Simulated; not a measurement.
# C₂H₆GeSe: single points with varied inputs

Aim: run C₂H₆GeSe under a spread of inputs, and see what each costs and gives.

The runs use an electronic-structure code, Gaussian basis; the settings change from run to run.

## (1) The relaxed structure

The structure was relaxed beforehand with PBE0-D4 in a triple-zeta def2 set.

SMILES `C[C]([GeH3])=[Se]`, 10 atoms, charge 0, spin multiplicity 1.

Atoms are counted from 1 here; the program's logs count them from 0.

Bond lengths: C1–C2 1.487 Å, C1–H5 1.090 Å, C1–H6 1.097 Å, C1–H7 1.097 Å, C2–Ge3 1.967 Å, C2–Se4 1.761 Å, Ge3–H8 1.529 Å, Ge3–H9 1.541 Å, Ge3–H10 1.541 Å. Angles: C2–C1–H5 112.2°, C2–C1–H6 110.0°, C2–C1–H7 110.0°, H5–C1–H6 109.3°, H5–C1–H7 109.3°, H6–C1–H7 105.8°, C1–C2–Ge3 116.9°, C1–C2–Se4 123.0°, Ge3–C2–Se4 120.1°, C2–Ge3–H8 109.9°, C2–Ge3–H9 108.5°, C2–Ge3–H10 108.5°, H8–Ge3–H9 110.9°, H8–Ge3–H10 110.9°, H9–Ge3–H10 108.0°.

## (2) LC-wPBE/6-31G

Set apart from the defaults: unrestricted orbitals, atoms shaken by 0.08 Å, density fitting with cc-pVTZ-jkfit, the search for lower states set to light.

File in.yaml:

```yaml
crystal:
  periodic: [false, false, false]
  atoms:
    - {symbol: C, position_ang: [-0.919202, 1.177211, -0.226765]}
    - {symbol: C, position_ang: [-0.487324, -0.254494, -0.300778]}
    - {symbol: Ge, position_ang: [0.976251, -0.962783, 0.758029]}
    - {symbol: Se, position_ang: [-1.198508, -1.473567, -1.834961]}
    - {symbol: H, position_ang: [-1.473958, 1.560912, -0.965127]}
    - {symbol: H, position_ang: [-0.024773, 1.741700, -0.653176]}
    - {symbol: H, position_ang: [-1.210957, 1.370093, 0.726679]}
    - {symbol: H, position_ang: [1.239187, -2.416693, 0.276112]}
    - {symbol: H, position_ang: [0.527657, -0.618507, 2.008568]}
    - {symbol: H, position_ang: [2.195039, -0.084866, 0.460509]}
basis:
  gaussian: {orbitals: 6-31G, fitting: {mean_field: cc-pVTZ-jkfit}}
magnetization: {spin_polarized: true, initial_magnetization: 0}
hamiltonian: {xc: {name: LC-wPBE}}
scf: {lower_state_search: light}
```

Run with:

```
$ dft run in.yaml --threads 2 --pin off --events-out ev --progress --plain --max-ram 22528MiB --backend cpu
```

The program printed:

```text
Functional definition: LC-wPBE
  name "LC-wPBE"
  cite "Vydrov & Scuseria, J. Chem. Phys. 125, 234109 (2006) doi:10.1063/1.2409292"
  cite "Heyd & Scuseria, J. Chem. Phys. 120, 7274 (2004) doi:10.1063/1.1668634"
  cite "Ernzerhof & Perdew, J. Chem. Phys. 109, 3313 (1998) doi:10.1063/1.476928"
  cite "Perdew, Burke & Ernzerhof, Phys. Rev. Lett. 77, 3865 (1996) doi:10.1103/PhysRevLett.77.3865"
  parent pbe
  parameter omega = 0.4/bohr
  exchange = pbe_x_sr(omega) + exact_x_lr(omega)
  correlation = pbe_c
752 factors; integrals over basis functions are off by at most 3.6e-2 eV
752 factors; integrals over basis functions are off by at most 6.8e-6 eV
mean field evaluation 1: about -123996.0437 eV, gradient 1.9e1 eV
mean field evaluation 2: about -123996.4462 eV, gradient 1.9e1 eV
mean field evaluation 4: about -123998.0011 eV, gradient 1.6e0 eV
mean field evaluation 8: about -123998.0245 eV, gradient 4.0e-2 eV
mean field evaluation 16: about -123998.0246 eV, gradient 9.7e-5 eV
mean field evaluation 32: about -123998.2143 eV, gradient 1.4e-5 eV
mean field evaluation 64: about -123998.1614 eV, gradient 1.2e0 eV
mean field -123998.21426342 eV, -4556.8503251724 hartree, gradient 1.4e-5 eV, S^2 0.545553; 5 other end points of the search recorded, 0 dependent functions left out
reference -123998.21426343 eV, -4556.8503251726 hartree; 42, 42 occupied and 46, 46 virtual orbitals, 752 factors
Total energy: -123998.21426343 eV, -4556.8503251726 hartree
```

It took 9.1 s on 2 threads of AMD EPYC 7R13, shared host.

⟨S²⟩ 0.546. The spin excess of 0.55 shows a contaminated determinant.

## (3) wPBEh/aug-pcseg-2

Options: charge +1, multiplicity 2.

File in.yaml:

```yaml
crystal:
  periodic: [false, false, false]
  atoms:
    - {symbol: C, position_ang: [-0.812718, 1.154028, -0.394506]}
    - {symbol: C, position_ang: [-0.431343, -0.278068, -0.515869]}
    - {symbol: Ge, position_ang: [1.005527, -0.918778, 0.664369]}
    - {symbol: Se, position_ang: [-1.200928, -1.383380, -1.649890]}
    - {symbol: H, position_ang: [-1.612830, 1.427253, -1.082956]}
    - {symbol: H, position_ang: [0.060178, 1.791853, -0.580702]}
    - {symbol: H, position_ang: [-1.127858, 1.372289, 0.633351]}
    - {symbol: H, position_ang: [1.264017, -2.404013, 0.410642]}
    - {symbol: H, position_ang: [0.583207, -0.675155, 2.126297]}
    - {symbol: H, position_ang: [2.272727, -0.086039, 0.389263]}
basis:
  gaussian: {orbitals: aug-pcseg-2}
total_charge: 1
magnetization: {spin_polarized: true, initial_magnetization: 1}
hamiltonian: {xc: {name: wPBEh}}
output: {forces: true}
```

Run with:

```
$ dft run in.yaml --threads 2 --pin off --events-out ev --progress --plain --max-ram 22528MiB --backend cuda --devices 0, --max-vram 18GiB
```

The program printed:

```text
Functional definition: wPBEh
  name "wPBEh"
  cite "Heyd, Scuseria & Ernzerhof, J. Chem. Phys. 118, 8207 (2003) doi:10.1063/1.1564060"
  cite "Krukau, Vydrov, Izmaylov & Scuseria, J. Chem. Phys. 125, 224106 (2006) doi:10.1063/1.2404663"
  cite "Heyd & Scuseria, J. Chem. Phys. 120, 7274 (2004) doi:10.1063/1.1668634"
  cite "Ernzerhof & Perdew, J. Chem. Phys. 109, 3313 (1998) doi:10.1063/1.476928"
  cite "Perdew, Burke & Ernzerhof, Phys. Rev. Lett. 77, 3865 (1996) doi:10.1103/PhysRevLett.77.3865"
  parent pbe
  parameter a = 0.25
  parameter omega = 0.11/bohr
  exchange = wpbe_x - a*pbe_x_sr(omega) + a*exact_x_sr(omega)
  correlation = pbe_c
1710 factors; their error is unknown
177 factors; integrals over basis functions are off by at most 2.7e-6 eV
mean field evaluation 1: about -123986.2341 eV, gradient 7.4e1 eV
mean field evaluation 2: about -123858.0870 eV, gradient 1.4e2 eV
mean field evaluation 4: about -124014.6925 eV, gradient 8.0e0 eV
mean field evaluation 8: about -124014.9824 eV, gradient 2.2e-1 eV
mean field evaluation 16: about -124015.6110 eV, gradient 3.8e-3 eV
mean field -124015.61104360 eV, -4557.4896450520 hartree, gradient 6.2e-5 eV, S^2 0.761650; 0 other end points of the search recorded, 0 dependent functions left out
the calculation of the forces begins
reference -124015.61109354 eV, -4557.4896468873 hartree; 42, 41 occupied and 306, 307 virtual orbitals, 1710 factors
Total energy: -124015.61109354 eV, -4557.4896468873 hartree
Atom 0 at    -0.812718     1.154028    -0.394506 Å, force    -0.311896    -0.069178    -0.326859 eV/Å
Atom 1 at    -0.431343    -0.278068    -0.515869 Å, force    -0.538687     0.424220    -0.386601 eV/Å
Atom 2 at     1.005527    -0.918778     0.664369 Å, force     1.129558    -0.565413     0.906905 eV/Å
Atom 3 at    -1.200928    -1.383380    -1.649890 Å, force     0.269832     0.170927     0.324834 eV/Å
Atom 4 at    -1.612830     1.427253    -1.082956 Å, force     0.056855     0.132470     0.101453 eV/Å
Atom 5 at     0.060178     1.791853    -0.580702 Å, force     0.038953    -0.110402     0.019340 eV/Å
Atom 6 at    -1.127858     1.372289     0.633351 Å, force     0.056928    -0.103338     0.001057 eV/Å
Atom 7 at     1.264017    -2.404013     0.410642 Å, force    -0.141882     0.048757    -0.119847 eV/Å
Atom 8 at     0.583207    -0.675155     2.126297 Å, force    -0.252888     0.044277    -0.287681 eV/Å
Atom 9 at     2.272727    -0.086039     0.389263 Å, force    -0.306774     0.027680    -0.232602 eV/Å
Dipole moment:    -0.263593     0.365427    -0.131066 e Å
```

Wall time 9 s (1 × H100 (card shared with other runs) with 2 threads of AMD EPYC 7R13, shared host); peak host memory 1.1 GiB.

Largest force 1.555 eV/Å, ⟨S²⟩ 0.762.

## (4) revPBE/cc-pVTZ-DK

Set apart from the defaults: a grid of angular degree 47, a point charge of 1.00 e beside it, D3(BJ) dispersion.

in.yaml: that of step 3 with these lines changed.

```diff
@@ -14,6 +14,4 @@
 basis:
-  gaussian: {orbitals: aug-pcseg-2}
-total_charge: 1
-magnetization: {spin_polarized: true, initial_magnetization: 1}
-hamiltonian: {xc: {name: wPBEh}}
+  gaussian: {orbitals: cc-pVTZ-DK, final_grid: {core_spheres: 20, valence_spheres: 16, degree: 47}, point_charges: [{charge: 1.00, position_ang: [5.427, -0.407, -0.862]}]}
+hamiltonian: {xc: {name: revPBE}, dispersion: d3bj}
 output: {forces: true}
```

Run with:

```
$ dft run in.yaml --threads 2 --pin off --events-out ev --progress --plain --max-ram 22528MiB --backend cpu
```

The program printed:

```text
Functional definition: revPBE
  name "revPBE"
  cite "Zhang & Yang, Phys. Rev. Lett. 80, 890 (1998) doi:10.1103/PhysRevLett.80.890"
  cite "Perdew, Burke & Ernzerhof, Phys. Rev. Lett. 77, 3865 (1996) doi:10.1103/PhysRevLett.77.3865"
  parameter kappa = 1.245
  parameter beta = 0.06672455060314922
  exchange = pbe_x(kappa = kappa, mu = beta*pi^2/3)
  correlation = pbe_c(beta = beta)
1439 factors; their error is unknown
mean field evaluation 1: about -125380.7491 eV, gradient 8.2e1 eV
mean field evaluation 2: about -125317.3537 eV, gradient 1.6e2 eV
mean field evaluation 4: about -125395.8907 eV, gradient 2.1e1 eV
mean field evaluation 8: about -125396.9342 eV, gradient 2.5e-1 eV
mean field evaluation 16: about -125396.9122 eV, gradient 3.6e-3 eV
mean field -125396.91218953 eV, -4608.2515258853 hartree, gradient 2.2e-5 eV, S^2 0.000000; 0 other end points of the search recorded, 0 dependent functions left out
the calculation of the forces begins
reference -125396.91224370 eV, -4608.2515278761 hartree; 42, 42 occupied and 188, 188 virtual orbitals, 1439 factors
Total energy: -125397.49724725 eV, -4608.2730263601 hartree
Relativity: scalar
Atom 0 at    -0.812718     1.154028    -0.394506 Å, force    -0.014100     0.087536     0.097379 eV/Å
Atom 1 at    -0.431343    -0.278068    -0.515869 Å, force     0.212167     0.178929     0.014516 eV/Å
Atom 2 at     1.005527    -0.918778     0.664369 Å, force    -0.558286    -0.212773     0.216732 eV/Å
Atom 3 at    -1.200928    -1.383380    -1.649890 Å, force    -0.227334    -0.489717    -0.370147 eV/Å
Atom 4 at    -1.612830     1.427253    -1.082956 Å, force    -0.150157     0.052554    -0.123017 eV/Å
Atom 5 at     0.060178     1.791853    -0.580702 Å, force     0.170594     0.179379    -0.026488 eV/Å
Atom 6 at    -1.127858     1.372289     0.633351 Å, force    -0.071693     0.084664     0.212088 eV/Å
Atom 7 at     1.264017    -2.404013     0.410642 Å, force     0.136928    -0.063795    -0.039569 eV/Å
Atom 8 at     0.583207    -0.675155     2.126297 Å, force     0.143636     0.029407     0.057337 eV/Å
Atom 9 at     2.272727    -0.086039     0.389263 Å, force     0.476120     0.159043    -0.082325 eV/Å
Dipole moment:    -0.314546     0.273401     0.184225 e Å
```

It took 6.5 s on 2 threads of AMD EPYC 7R13, shared host.

Largest force 0.655 eV/Å, dipole 2.19 D.

## (5) PBEsol/ANO-RCC-VTZP

Set apart from the defaults: unrestricted orbitals, D3(BJ) dispersion.

in.yaml: that of step 4 with these lines changed.

```diff
@@ -14,4 +14,4 @@
 basis:
-  gaussian: {orbitals: cc-pVTZ-DK, final_grid: {core_spheres: 20, valence_spheres: 16, degree: 47}, point_charges: [{charge: 1.00, position_ang: [5.427, -0.407, -0.862]}]}
-hamiltonian: {xc: {name: revPBE}, dispersion: d3bj}
-output: {forces: true}
+  gaussian: {orbitals: ANO-RCC-VTZP}
+magnetization: {spin_polarized: true, initial_magnetization: 0}
+hamiltonian: {xc: {name: PBEsol}, dispersion: d3bj}
```

Same command.

The program printed:

```text
Functional definition: PBEsol
  name "PBEsol"
  cite "Perdew et al., Phys. Rev. Lett. 100, 136406 (2008) doi:10.1103/PhysRevLett.100.136406"
  cite "Perdew, Burke & Ernzerhof, Phys. Rev. Lett. 77, 3865 (1996) doi:10.1103/PhysRevLett.77.3865"
  parent pbesol
  exchange = pbesol_x
  correlation = pbesol_c
1641 factors; their error is unknown
mean field evaluation 1: about -125271.6321 eV, gradient 5.8e1 eV
mean field evaluation 2: about -125192.7541 eV, gradient 1.2e2 eV
mean field evaluation 4: about -125286.4037 eV, gradient 1.6e1 eV
mean field evaluation 8: about -125287.4780 eV, gradient 2.3e-1 eV
mean field evaluation 16: about -125287.4191 eV, gradient 2.7e-4 eV
mean field -125287.41913775 eV, -4604.2277304494 hartree, gradient 1.4e-5 eV, S^2 0.000000; 1 other end points of the search recorded, 0 dependent functions left out
reference -125287.41921567 eV, -4604.2277333131 hartree; 42, 42 occupied and 188, 188 virtual orbitals, 1641 factors
Total energy: -125287.52541529 eV, -4604.2316360771 hartree
Relativity: scalar
```

Run time: 15 s. Hardware: 2 threads of AMD EPYC 7R13, shared host; peak memory 0.57 GiB.

⟨S²⟩ 0.000.

## (6) PBE-QIDH/aug-cc-pVTZ

This run has finite nuclei, high accuracy.

in.yaml: that of step 5 with these lines changed.

```diff
@@ -14,4 +14,5 @@
 basis:
-  gaussian: {orbitals: ANO-RCC-VTZP}
-magnetization: {spin_polarized: true, initial_magnetization: 0}
-hamiltonian: {xc: {name: PBEsol}, dispersion: d3bj}
+  gaussian: {orbitals: aug-cc-pVTZ, nuclear_model: gaussian}
+hamiltonian: {xc: {name: PBE-QIDH}}
+accuracy: high
+output: {forces: true}
```

Run with:

```
$ dft run in.yaml --threads 2 --pin off --events-out ev --progress --plain --max-ram 22528MiB --backend cuda --devices 0, --max-vram 18GiB
```

The program printed:

```text
Functional definition: PBE-QIDH
  name "PBE-QIDH"
  cite "Brémond, Sancho-García, Pérez-Jiménez & Adamo, J. Chem. Phys. 141, 031101 (2014) doi:10.1063/1.4890314"
  cite "Perdew, Burke & Ernzerhof, Phys. Rev. Lett. 77, 3865 (1996) doi:10.1103/PhysRevLett.77.3865"
  parameter a = 3^(-1/3)
  parameter c = 1/3
  exchange = (1 - a)*pbe_x + a*exact_x
  correlation = (1 - c)*pbe_c + c*(mp2_os + mp2_ss)
5201 factors; integrals over basis functions are off by at most 3.9e-9 eV
mean field evaluation 1: about -123993.0458 eV, gradient 3.8e1 eV
mean field evaluation 2: about -123993.1761 eV, gradient 3.8e1 eV
mean field evaluation 4: about -123996.6702 eV, gradient 7.6e0 eV
mean field evaluation 8: about -123996.8214 eV, gradient 3.1e-1 eV
mean field evaluation 16: about -123996.8219 eV, gradient 4.1e-4 eV
mean field -123996.82194769 eV, -4556.7991585130 hartree, gradient 5.7e-8 eV, S^2 0.000000; 0 other end points of the search recorded, 0 dependent functions left out; unrestricted orbitals would lower it
20 core orbitals not correlated: weight in the atoms' cores, before any rotation towards them, 1.000 or more for the frozen orbitals, at most 0.000 for the correlated occupied ones
reference -123996.82194991 eV, -4556.7991585947 hartree; 22, 22 occupied and 306, 306 virtual orbitals, 5201 factors
second order -24.49724028 eV of doubles, -0.00000000 eV of singles
the calculation of the forces begins
Total energy: -124004.98769668 eV, -4557.0992442532 hartree
Atom 0 at    -0.812718     1.154028    -0.394506 Å, force    -0.046160     0.196718     0.025780 eV/Å
Atom 1 at    -0.431343    -0.278068    -0.515869 Å, force     0.111679    -0.152101     0.049660 eV/Å
Atom 2 at     1.005527    -0.918778     0.664369 Å, force     0.032426    -0.000604     0.030628 eV/Å
Atom 3 at    -1.200928    -1.383380    -1.649890 Å, force     0.074581     0.131904     0.120078 eV/Å
Atom 4 at    -1.612830     1.427253    -1.082956 Å, force     0.123394    -0.054340     0.101884 eV/Å
Atom 5 at     0.060178     1.791853    -0.580702 Å, force    -0.134924    -0.126744     0.015719 eV/Å
Atom 6 at    -1.127858     1.372289     0.633351 Å, force     0.045684    -0.062236    -0.168601 eV/Å
Atom 7 at     1.264017    -2.404013     0.410642 Å, force    -0.048803     0.232037     0.033678 eV/Å
Atom 8 at     0.583207    -0.675155     2.126297 Å, force     0.053585    -0.037310    -0.239928 eV/Å
Atom 9 at     2.272727    -0.086039     0.389263 Å, force    -0.211462    -0.127324     0.031101 eV/Å
Dipole moment:     0.138455     0.323768     0.247153 e Å
```

It took 21 s on 1 × H100 (card shared with other runs) with 2 threads of AMD EPYC 7R13, shared host; peak host memory 4.4 GiB.

Largest force 0.249 eV/Å, dipole 2.07 D.

## (7) B97/aug-cc-pVDZ

This run has charge -1, multiplicity 2, density fitting with def2-universal-jkfit.

in.yaml: that of step 6 with these lines changed.

```diff
@@ -14,5 +14,6 @@
 basis:
-  gaussian: {orbitals: aug-cc-pVTZ, nuclear_model: gaussian}
-hamiltonian: {xc: {name: PBE-QIDH}}
-accuracy: high
+  gaussian: {orbitals: aug-cc-pVDZ, fitting: {mean_field: def2-universal-jkfit}}
+total_charge: -1
+magnetization: {spin_polarized: true, initial_magnetization: 1}
+hamiltonian: {xc: {name: B97}}
 output: {forces: true}
```

Run with:

```
$ dft run in.yaml --threads 2 --pin off --events-out ev --progress --plain --max-ram 22528MiB --backend cpu
```

The program printed:

```text
Functional definition: B97
  name "B97"
  cite "Becke, J. Chem. Phys. 107, 8554 (1997) doi:10.1063/1.475007"
  parameter cx = 0.1943
  parameter cx0 = 0.8094
  parameter cx1 = 0.5073
  parameter cx2 = 0.7481
  parameter css0 = 0.1737
  parameter css1 = 2.3487
  parameter css2 = -2.4868
  parameter cos0 = 0.9454
  parameter cos1 = 0.7471
  parameter cos2 = -4.5961
  exchange = spin_sum(e_x_unif_s*poly(b97_u_x, cx0, cx1, cx2)) + cx*exact_x
  correlation = spin_sum(e_c_pw_same_spin*poly(b97_u_same, css0, css1, css2))
      + integral(e_c_pw_opposite_spin*poly(b97_u_opposite, cos0, cos1, cos2))
790 factors; integrals over basis functions are off by at most 3.5e-1 eV
mean field evaluation 1: about -124026.4473 eV, gradient 3.2e1 eV
mean field evaluation 2: about -124005.8213 eV, gradient 6.3e1 eV
mean field evaluation 4: about -124031.4541 eV, gradient 3.3e0 eV
mean field evaluation 8: about -124031.5263 eV, gradient 1.8e-1 eV
mean field evaluation 16: about -124031.5269 eV, gradient 5.1e-5 eV
mean field evaluation 32: about -124031.3527 eV, gradient 4.5e0 eV
mean field -124031.52689505 eV, -4558.0745418047 hartree, gradient 5.1e-5 eV, S^2 0.755427; 4 other end points of the search recorded, 0 dependent functions left out
the calculation of the forces begins
reference -124031.52694970 eV, -4558.0745438129 hartree; 43, 42 occupied and 129, 130 virtual orbitals, 790 factors
Total energy: -124031.52694970 eV, -4558.0745438129 hartree
Atom 0 at    -0.812718     1.154028    -0.394506 Å, force     0.290257     0.085855     0.315326 eV/Å
Atom 1 at    -0.431343    -0.278068    -0.515869 Å, force     1.665121     0.664791     1.857199 eV/Å
Atom 2 at     1.005527    -0.918778     0.664369 Å, force    -1.180235     0.460655    -0.993394 eV/Å
Atom 3 at    -1.200928    -1.383380    -1.649890 Å, force    -1.427694    -1.998520    -2.086132 eV/Å
Atom 4 at    -1.612830     1.427253    -1.082956 Å, force    -0.265131     0.086167    -0.229989 eV/Å
Atom 5 at     0.060178     1.791853    -0.580702 Å, force     0.263452     0.526044    -0.151275 eV/Å
Atom 6 at    -1.127858     1.372289     0.633351 Å, force    -0.292707     0.330196     0.417835 eV/Å
Atom 7 at     1.264017    -2.404013     0.410642 Å, force     0.204569    -0.259861     0.112765 eV/Å
Atom 8 at     0.583207    -0.675155     2.126297 Å, force     0.175945    -0.016328     0.579354 eV/Å
Atom 9 at     2.272727    -0.086039     0.389263 Å, force     0.566424     0.121002     0.178310 eV/Å
Dipole moment:     0.489567     0.210292     0.551538 e Å
```

Run time: 25 s. Hardware: 2 threads of AMD EPYC 7R13, shared host; peak memory 0.85 GiB.

Largest force 3.222 eV/Å, ⟨S²⟩ 0.755.

## (8) wB97/STO-3G

Set apart from the defaults: charge +1, multiplicity 2.

in.yaml: that of step 7 with these lines changed.

```diff
@@ -14,6 +14,6 @@
 basis:
-  gaussian: {orbitals: aug-cc-pVDZ, fitting: {mean_field: def2-universal-jkfit}}
-total_charge: -1
+  gaussian: {orbitals: STO-3G}
+total_charge: 1
 magnetization: {spin_polarized: true, initial_magnetization: 1}
-hamiltonian: {xc: {name: B97}}
+hamiltonian: {xc: {name: wB97}}
 output: {forces: true}
```

Same command.

The program printed:

```text
Functional definition: wB97
  name "wB97"
  cite "Chai & Head-Gordon, J. Chem. Phys. 128, 084106 (2008) doi:10.1063/1.2834918"
  cite "Becke, J. Chem. Phys. 107, 8554 (1997) doi:10.1063/1.475007"
  parameter omega = 0.4/bohr
  parameter cx1 = 1.13116
  parameter cx2 = -2.74915
  parameter cx3 = 12.0900
  parameter cx4 = -5.71642
  parameter css1 = -2.55352
  parameter css2 = 11.8926
  parameter css3 = -26.9452
  parameter css4 = 17.0927
  parameter cos1 = 3.99051
  parameter cos2 = -17.0066
  parameter cos3 = 1.07292
  parameter cos4 = 8.88211
  # The coefficients of nought are those of the uniform gas.
  exchange = spin_sum(e_x_unif_sr(omega)*poly(b97_u_x, 1, cx1, cx2, cx3, cx4)) + exact_x_lr(omega)
  correlation = spin_sum(e_c_pw_same_spin*poly(b97_u_same, 1, css1, css2, css3, css4))
      + integral(e_c_pw_opposite_spin*poly(b97_u_opposite, 1, cos1, cos2, cos3, cos4))
587 factors; integrals over basis functions are off by at most 4.7e-5 eV
233 factors; integrals over basis functions are off by at most 2.6e-6 eV
mean field evaluation 1: about -122608.7625 eV, gradient 6.5e1 eV
mean field evaluation 2: about -122621.5318 eV, gradient 4.1e1 eV
mean field evaluation 4: about -122636.4588 eV, gradient 7.9e0 eV
mean field evaluation 8: about -122636.9098 eV, gradient 2.4e-1 eV
mean field evaluation 16: about -122636.9150 eV, gradient 1.6e-3 eV
mean field -122636.91502374 eV, -4506.8235008358 hartree, gradient 3.9e-5 eV, S^2 0.772221; 0 other end points of the search recorded, 0 dependent functions left out
the calculation of the forces begins
reference -122636.91501730 eV, -4506.8235005992 hartree; 42, 41 occupied and 10, 11 virtual orbitals, 587 factors
Total energy: -122636.91501730 eV, -4506.8235005992 hartree
Atom 0 at    -0.812718     1.154028    -0.394506 Å, force    -0.521313     0.910322    -0.192733 eV/Å
Atom 1 at    -0.431343    -0.278068    -0.515869 Å, force     1.711884    -2.047452     0.955117 eV/Å
Atom 2 at     1.005527    -0.918778     0.664369 Å, force     0.927003    -0.089395     0.870523 eV/Å
Atom 3 at    -1.200928    -1.383380    -1.649890 Å, force     0.072169     0.261820     0.163490 eV/Å
Atom 4 at    -1.612830     1.427253    -1.082956 Å, force    -0.271576     0.291083    -0.165005 eV/Å
Atom 5 at     0.060178     1.791853    -0.580702 Å, force     0.311867     0.121257    -0.113099 eV/Å
Atom 6 at    -1.127858     1.372289     0.633351 Å, force    -0.122065    -0.030917     0.330656 eV/Å
Atom 7 at     1.264017    -2.404013     0.410642 Å, force    -0.513617     2.010892     0.185652 eV/Å
Atom 8 at     0.583207    -0.675155     2.126297 Å, force     0.399073    -0.297372    -2.246850 eV/Å
Atom 9 at     2.272727    -0.086039     0.389263 Å, force    -1.993425    -1.130238     0.212249 eV/Å
Dipole moment:    -0.185811     0.316889    -0.071804 e Å
```

Wall time 5.5 s (2 threads of AMD EPYC 7R13, shared host).

Largest force 2.835 eV/Å, ⟨S²⟩ 0.772.

(Continued in part 2 of 2.)
